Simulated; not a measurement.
# H₂ on a Ti(100) slab cut from the P6_3/mmc phase: a line through a two-coordinate scan, part 2 of 4

One line of a two-coordinate grid on H₂ on a Ti(100) slab cut from the P6_3/mmc phase (12 atoms of substrate and one adsorbate in a 2 × 1 cell): distance H13-H14 is varied, at height of the H2 axis above the plane of Ti11 = 1.73 Å.

DFT PBE, scalar-relativistic, plane waves, PAW. The steps go on from the part before.

## Step 6: Changing settings: ecutwfc 500 eV, mp_grid.grid [6, 8, 1]

File input.yaml:

```yaml
crystal:
  lattice:
    - [5.8763264169, 0.0, 0.0]
    - [0.0, 4.650465418, 0.0]
    - [0.0, 0.0, 23.7842241737]
  atoms:
    - { symbol: Ti, position: [0.0, 0.75, 0.1681787041] }
    - { symbol: Ti, position: [0.5, 0.75, 0.1681787041] }
    - { symbol: Ti, position: [0.25, 0.25, 0.2038399329] }
    - { symbol: Ti, position: [0.75, 0.25, 0.2038399329] }
    - { symbol: Ti, position: [0.25, 0.75, 0.2751623905] }
    - { symbol: Ti, position: [0.75, 0.75, 0.2751623905] }
    - { symbol: Ti, position: [0.0, 0.25, 0.3097469736] }
    - { symbol: Ti, position: [0.5, 0.25, 0.3097469736] }
    - { symbol: Ti, position: [0.0, 0.75, 0.3777037247] }
    - { symbol: Ti, position: [0.5, 0.75, 0.3777037247] }
    - { symbol: Ti, position: [0.25, 0.25, 0.4113745356] }
    - { symbol: Ti, position: [0.75, 0.25, 0.4113745356] }
    - { symbol: H, position: [0.1718048884, 0.25, 0.4841118251] }
    - { symbol: H, position: [0.3281951116, 0.25, 0.4841118251] }
basis:
  ecutwfc: "500 eV"
kpoints:
  mp_grid: { grid: [6, 8, 1] }
hamiltonian:
  xc: pbe
  pseudopotentials: { kind: paw, paw: { folder: soft_1 } }
scf:
  occupations: { method: gaussian, width: 0.1 }
output:
  forces: true
  eigenvalues: true
efield:
  axis: 3
  dipole_correction: true
  ramp_width: 0.04
```

Started as:

```console
$ dft run input.yaml --threads 4 --pin off --max-ram 12288MiB --backend cpu --events-out ev --progress --plain --runs-dir out
```

Log:

```text
Warning: RAYON_NUM_THREADS=4 ignored (pool sized by the plan → 4); use --threads N
Engine: dft, aarch64-unknown-linux-gnu
Pseudopotentials: kind: paw
Pseudopotential: Ti, paw, valence charge 12, recommended cutoff 420 eV (normal), <dir>
Pseudopotential: H, paw, valence charge 1, recommended cutoff 420 eV (normal), <dir>
Functional definition: PBE
  parameter kappa = 0.804
  parameter beta = 0.06672455060314922
  exchange = pbe_x(kappa = kappa, mu = beta*pi^2/3)
  correlation = pbe_c(beta = beta)
Crystal: 14 atoms, lattice volume = 649.967 Å³
Basis set: ecut = 500 eV, 16563 PW (Γ), exchange–correlation on 90×72×360 points (8 copies of the dense FFT grid, shifted against one another)
Bands: 88, of which v1, the nominal top of the filled ones, is band 73 counted from 1 (72 counted from 0)
Symmetry: 4 space group operations
Space group: Pmm2 (ITA 25), of the structure as read, at distance tolerance 8.7e-5 Å
k-points: 20 of 48
Non-local potential: Ti, projectors of the file, l = 0: 3, l = 1: 2, l = 2: 3, l = 3: 1
Non-local potential: H, projectors of the file, l = 0: 2, l = 1: 1
PAW form: soft (Blöchl's): semilocal exchange-correlation on the pseudo side does not see the compensation charge
PAW one-centre angular grid: Ti, 590 points (default); XC on 64 Gauss nodes
PAW one-centre angular grid: H, 110 points (default); XC on 64 Gauss nodes
Initial density: superposition of atomic densities (neutral atoms: chi_scale 0, normalization atom)
Initial wavefunctions: pseudopotential atomic-orbital guess
Functional: x = pbe(κ = 0.804, μ = 0.2195149727645171), c = pbe(β = 0.06672455060314922)
SCF iter   1: F=—  HF=-30031.270596 eV  |F-HF|=—  |Δ(HF+E_count)|=         —  Δρ=4.83e-2  dr2=1.36e2  ethr=3.10e-3  p=0.000 e·Å  D=4.22e-7 V/Å  ΔV_dip=-0.00 eV  dr2_dipole=3.96e0  V_vac-E_F(+/−)=7.98/7.98 eV  ⟨swp⟩=9.9  Hψ=8858  notcnv=0
efield: sawtooth ramp at fractional position 0.8061 (placed from the atoms, in the widest stretch of the axis that holds none; the zero of the levels goes with the place), width 0.0400; the density the first Hamiltonian is built on has a dipole p = 0.000 e·Å; the dipole correction subtracts the counter field D = 4.22e-7 V/Å, which shifts the + side's vacuum level by -0.00 eV against the − side's; the planar-averaged density in the ramp window peaks in size at 4.9e-7 e/Å³
preconditioner: auto → LDOS  [metal: Δε(μ)=0.015 eV  Ē_g=2.728 eV  σ=0.100 eV  W_gap=0.08  n_scr=104 (ndim 8)  ℏωp=10.3 eV  f_vac=0.568  D(μ)=16.78/eV (n_scr^D=114)  β→1.0]
SCF iter   2: F=—  HF=-30029.841286 eV  |F-HF|=—  |Δ(HF+E_count)|=    1.43e0  Δρ=6.13e-2  dr2=2.62e2  ethr=3.10e-3  p=-0.620 e·Å  D=-1.73e-1 V/Å  ΔV_dip=4.10 eV  dr2_dipole=6.63e1  V_vac-E_F(+/−)=4.28/0.17 eV  ⟨swp⟩=11.7  Hψ=9447  notcnv=0  defer=56  recentre
SCF iter   3: F=—  HF=-30022.355383 eV  |F-HF|=—  |Δ(HF+E_count)|=    7.49e0  Δρ=1.92e-2  dr2=1.86e1  ethr=3.10e-3  p=-0.066 e·Å  D=-1.84e-2 V/Å  ΔV_dip=0.44 eV  dr2_dipole=2.41e0  V_vac-E_F(+/−)=5.79/5.36 eV  ⟨swp⟩=9.7  Hψ=6768  notcnv=0  defer=63
SCF iter   4: F=—  HF=-30021.239462 eV  |F-HF|=—  |Δ(HF+E_count)|=    1.12e0  Δρ=5.29e-3  dr2=6.93e-1  ethr=3.10e-3  p=-0.024 e·Å  D=-6.66e-3 V/Å  ΔV_dip=0.16 eV  dr2_dipole=1.15e-1  V_vac-E_F(+/−)=4.56/4.40 eV  ⟨swp⟩=5.7  Hψ=3531  notcnv=0  defer=65
SCF iter   5: F=—  HF=-30021.209797 eV  |F-HF|=—  |Δ(HF+E_count)|=   2.97e-2  Δρ=3.01e-3  dr2=1.29e-1  ethr=4.74e-4  p=-0.046 e·Å  D=-1.27e-2 V/Å  ΔV_dip=0.30 eV  dr2_dipole=9.34e-3  V_vac-E_F(+/−)=4.29/3.99 eV  ⟨swp⟩=3.5  Hψ=2595  notcnv=0  defer=68
SCF iter   6: F=—  HF=-30021.210097 eV  |F-HF|=—  |Δ(HF+E_count)|=   3.00e-4  Δρ=1.83e-3  dr2=1.03e-1  ethr=8.84e-5  p=-0.053 e·Å  D=-1.47e-2 V/Å  ΔV_dip=0.35 eV  dr2_dipole=2.32e-2  V_vac-E_F(+/−)=4.21/3.86 eV  ⟨swp⟩=3.7  Hψ=2818  notcnv=0  defer=62
SCF iter   7: F=—  HF=-30021.208066 eV  |F-HF|=—  |Δ(HF+E_count)|=   2.03e-3  Δρ=5.06e-4  dr2=6.10e-3  ethr=7.08e-5  p=-0.058 e·Å  D=-1.60e-2 V/Å  ΔV_dip=0.38 eV  dr2_dipole=1.07e-3  V_vac-E_F(+/−)=4.19/3.81 eV  ⟨swp⟩=2.1  Hψ=2051  notcnv=0  defer=62
SCF iter   8: F=—  HF=-30021.208191 eV  |F-HF|=—  |Δ(HF+E_count)|=   1.26e-4  Δρ=1.45e-4  dr2=5.50e-4  ethr=4.17e-6  p=-0.060 e·Å  D=-1.67e-2 V/Å  ΔV_dip=0.40 eV  dr2_dipole=1.77e-4  V_vac-E_F(+/−)=4.19/3.79 eV  ⟨swp⟩=3.1  Hψ=2564  notcnv=0  defer=63
SCF iter   9: F=—  HF=-30021.208279 eV  |F-HF|=—  |Δ(HF+E_count)|=   8.82e-5  Δρ=9.31e-5  dr2=2.48e-4  ethr=3.77e-7  p=-0.062 e·Å  D=-1.72e-2 V/Å  ΔV_dip=0.41 eV  dr2_dipole=6.80e-5  V_vac-E_F(+/−)=4.19/3.78 eV  ⟨swp⟩=2.9  Hψ=2317  notcnv=0  defer=59
SCF iter  10: F=—  HF=-30021.208262 eV  |F-HF|=—  |Δ(HF+E_count)|=   1.76e-5  Δρ=2.71e-5  dr2=1.54e-5  ethr=1.70e-7  p=-0.064 e·Å  D=-1.77e-2 V/Å  ΔV_dip=0.42 eV  dr2_dipole=1.74e-7  V_vac-E_F(+/−)=4.18/3.76 eV  ⟨swp⟩=2.2  Hψ=2206  notcnv=0  defer=59
SCF iter  11: F=—  HF=-30021.208208 eV  |F-HF|=—  |Δ(HF+E_count)|=   5.38e-5  Δρ=1.40e-5  dr2=3.84e-6  ethr=1.05e-8  p=-0.064 e·Å  D=-1.79e-2 V/Å  ΔV_dip=0.43 eV  dr2_dipole=4.48e-8  V_vac-E_F(+/−)=4.18/3.76 eV  ⟨swp⟩=3.0  Hψ=2360  notcnv=0  defer=59
SCF iter  12: F=—  HF=-30021.208208 eV  |F-HF|=—  |Δ(HF+E_count)|=   4.27e-7  Δρ=7.20e-6  dr2=8.29e-7  ethr=2.63e-9  p=-0.065 e·Å  D=-1.80e-2 V/Å  ΔV_dip=0.43 eV  dr2_dipole=3.43e-8  V_vac-E_F(+/−)=4.18/3.75 eV  ⟨swp⟩=2.0  Hψ=2197  notcnv=0  defer=59
SCF iter  13: F=-30021.208209 eV  HF=-30021.208209 eV  |F-HF|=1.76e-8  |Δ(HF+E_count)|=   5.25e-8  Δρ=1.59e-6  dr2=3.05e-8  ethr=6.85e-11  p=-0.065 e·Å  D=-1.81e-2 V/Å  ΔV_dip=0.43 eV  dr2_dipole=1.34e-10  V_vac-E_F(+/−)=4.18/3.75 eV  ⟨swp⟩=20.5  Hψ=10607  notcnv=0
SCF 1 converged in 13 iterations: F = -30021.208209 eV  dr2 = 3.05e-8
SCF converged after 13 iterations
Free energy (F): -30021.208209 eV
Harris-Foulkes:  -30021.208209 eV  (|F-HF|=1.76e-8)
Internal energy: -30021.108081 eV  (E = F + TS)
E sigma→0 (E₀):  -30021.158145 eV
Entropy (-TS):   -0.100127 eV (-7.152 meV/atom)
Fermi energy:    1.703255 eV
Dipole field:    D = -0.018075 V/Å  (p = -0.064924 e·Å, saw-weighted, corrected)
Work function:   Φ+ = 4.1841 eV   Φ− = 3.7542 eV
Levels:          The Fermi level and band energies are counted from a zero that moves with the ramp; work functions are not
--- Per-component energies (eV) ---
  E_band       = -3579.755534
  E_kinetic    = 3396.150550
  E_local      = -142709.980718  (includes V_loc(G=0)·N_el)
  E_nonlocal   = 730.706846
  E_hartree    = 69427.940333
  E_xc         = -1404.352376
  E_vxc        = -1758.395722  (∫ρ·V_xc dr)
  E_paw        = -12509.294694  (= ΣΔE_a)
  E_vpaw       = -2092.106305  (= ΣTr[D̂ρ^β])
  E_aug_tail   = -0.000461  (compensation charges beyond the density's cutoff)
  E_efield     = 0.000587  (sawtooth field / dipole correction)
  E_vefield    = -2.038627  (∫n·V_field dr)
  E_ewald      = 53047.721852
  E_smearing   = -0.100127  (= −TS)
  E_closure    = 0.000000  (closes the sum)
  Σ components = -30021.208209   (vs F -30021.208209, Δ=0.00e0)
--- Forces (eV/Å), atoms counted from 1 ---
  atom   1  Ti    -0.00917061     0.00000000     0.27878117
  atom   2  Ti     0.00917061     0.00000000     0.27878117
  atom   3  Ti     0.00000000     0.00000000     0.13608355
  atom   4  Ti     0.00000000     0.00000000     0.15775672
  atom   5  Ti     0.00000000     0.00000000    -0.37985749
  atom   6  Ti     0.00000000     0.00000000    -0.40345086
  atom   7  Ti    -0.08450284     0.00000000    -0.20983292
  atom   8  Ti     0.08450284     0.00000000    -0.20983292
  atom   9  Ti    -0.09345335     0.00000000    -0.08002465
  atom  10  Ti     0.09345335     0.00000000    -0.08002465
  atom  11  Ti     0.00000000     0.00000000    -1.25828915
  atom  12  Ti     0.00000000     0.00000000     0.69320788
  atom  13  H      0.21806222     0.00000000     0.53831641
  atom  14  H     -0.21806222     0.00000000     0.53831641
  max |Σ_I F_I| component: 6.93e-5 eV/Å
--- Band table (eV; the first three rows and the last of 20) ---
  k-point 0: bands = ["-55.3068", "-55.2616", "-55.2274", "-55.0935", "-55.0326", "-55.0282", "-54.9878", "-54.9772", "-54.9767", "-54.9527", "-54.9221", "-54.7571", "-31.7733", "-31.7491", "-31.7459", "-31.7264", "-31.6296", "-31.6235", "-31.5261", "-31.5107", "-31.4937", "-31.4897", "-31.4764", "-31.4473", "-31.4352", "-31.4303", "-31.4116", "-31.3829", "-31.3381", "-31.3193", "-31.2745", "-31.2689", "-31.2525", "-31.2046", "-31.1945", "-31.1943", "-31.1731", "-31.1458", "-31.1350", "-31.1012", "-31.0985", "-31.0920", "-31.0806", "-31.0734", "-31.0154", "-30.9991", "-30.9688", "-30.8609", "-5.7275", "-3.9184", "-2.5132", "-1.1432", "-0.6087", "-0.6047", "-0.5964", "-0.3038", "-0.1787", "-0.1699", "-0.1374", "-0.0794", "0.0891", "0.0922", "0.5214", "0.5637", "0.7009", "0.8083", "0.9179", "1.0591", "1.0617", "1.1472", "1.4379", "1.5161", "1.8280", "2.0282", "2.0354", "2.1452", "2.2156", "2.2389", "2.2516", "2.3128", "2.4084", "2.4373", "2.6185", "2.6339", "2.6519", "2.6932", "2.7366", "2.7948"]
  k-point 1: bands = ["-55.3056", "-55.2616", "-55.2264", "-55.0902", "-55.0310", "-55.0295", "-54.9894", "-54.9772", "-54.9751", "-54.9557", "-54.9242", "-54.7578", "-31.7823", "-31.7495", "-31.7486", "-31.7001", "-31.6417", "-31.6158", "-31.5655", "-31.5463", "-31.5295", "-31.4836", "-31.4691", "-31.4569", "-31.4306", "-31.4146", "-31.3828", "-31.3503", "-31.3345", "-31.3148", "-31.2877", "-31.2504", "-31.2378", "-31.2024", "-31.1900", "-31.1797", "-31.1719", "-31.1495", "-31.1384", "-31.1074", "-31.1066", "-31.0846", "-31.0828", "-31.0709", "-31.0204", "-30.9977", "-30.9859", "-30.8616", "-5.7142", "-3.7953", "-2.4119", "-1.1299", "-0.6762", "-0.6639", "-0.6514", "-0.2803", "-0.2437", "-0.2373", "-0.0295", "0.0268", "0.0674", "0.2907", "0.5105", "0.5506", "0.8172", "0.8720", "0.9297", "0.9937", "1.0460", "1.0973", "1.3733", "1.4668", "1.8173", "1.8905", "2.1033", "2.1139", "2.2730", "2.3156", "2.3607", "2.3616", "2.4638", "2.5289", "2.5615", "2.5705", "2.5978", "2.6654", "2.6924", "2.7101"]
  k-point 2: bands = ["-55.3026", "-55.2616", "-55.2242", "-55.0810", "-55.0343", "-55.0258", "-54.9940", "-54.9785", "-54.9692", "-54.9635", "-54.9301", "-54.7593", "-31.7947", "-31.7563", "-31.7465", "-31.6738", "-31.6379", "-31.6183", "-31.5910", "-31.5739", "-31.5725", "-31.5263", "-31.5003", "-31.4751", "-31.4301", "-31.3816", "-31.3525", "-31.3087", "-31.3028", "-31.2783", "-31.2612", "-31.2363", "-31.2099", "-31.2043", "-31.1848", "-31.1803", "-31.1645", "-31.1563", "-31.1376", "-31.1171", "-31.1090", "-31.0917", "-31.0832", "-31.0718", "-31.0339", "-31.0204", "-30.9965", "-30.8629", "-5.6829", "-3.4348", "-2.1193", "-1.0789", "-0.8968", "-0.7554", "-0.7363", "-0.3020", "-0.2898", "-0.2805", "-0.1273", "0.1469", "0.1950", "0.5154", "0.5608", "0.5778", "0.7419", "0.9077", "0.9468", "0.9987", "1.1452", "1.2409", "1.3288", "1.5830", "1.7488", "1.9681", "1.9885", "2.0738", "2.2686", "2.2713", "2.3616", "2.3973", "2.4463", "2.4769", "2.5397", "2.5429", "2.5793", "2.5996", "2.6968", "2.7143"]
  k-point 19: bands = ["-55.2800", "-55.2800", "-55.2201", "-55.0380", "-55.0340", "-55.0282", "-55.0276", "-54.9688", "-54.9658", "-54.9607", "-54.9599", "-54.7620", "-31.7675", "-31.7658", "-31.7485", "-31.5880", "-31.5871", "-31.5668", "-31.5632", "-31.5631", "-31.5380", "-31.5063", "-31.4884", "-31.4865", "-31.4765", "-31.3923", "-31.3523", "-31.3464", "-31.3112", "-31.2885", "-31.2832", "-31.2614", "-31.2207", "-31.2109", "-31.1866", "-31.1725", "-31.1488", "-31.1483", "-31.1450", "-31.1353", "-31.1171", "-31.1018", "-31.1015", "-31.0793", "-31.0736", "-31.0496", "-31.0012", "-30.8898", "-5.6137", "-1.3583", "-1.3551", "-1.3504", "-1.2972", "-0.5782", "-0.5714", "-0.5697", "-0.4838", "0.2641", "0.3565", "0.3573", "0.5773", "0.8560", "0.8651", "0.8784", "0.8821", "1.1025", "1.1379", "1.1481", "1.1588", "1.4508", "1.5022", "1.5226", "1.5469", "1.6051", "1.6717", "1.6810", "1.6831", "1.7180", "1.8035", "1.8116", "1.8191", "1.8572", "2.0260", "2.0296", "2.3520", "2.3869", "2.4571", "2.4779"]
```

Run time: 2 min. Hardware: 4 threads of Arm Neoverse N1, shared host; peak memory 2.2 GiB.

```csv
run,ending,energy change,gap (eV),force (eV/Å),cycles,time
step 5,converged,0,0.00,1.26,13,54 s
variant,converged,-0.7 meV/atom,0.00,1.26,13,2 min
```

Changing the cutoff and k-point mesh moves the energy by -0.7 meV/atom. More than one kind of setting changed, and this run alone doesn't tell their shares apart. Cost: 2 min against 54 s.

(Part 2 of 4 ends here.)
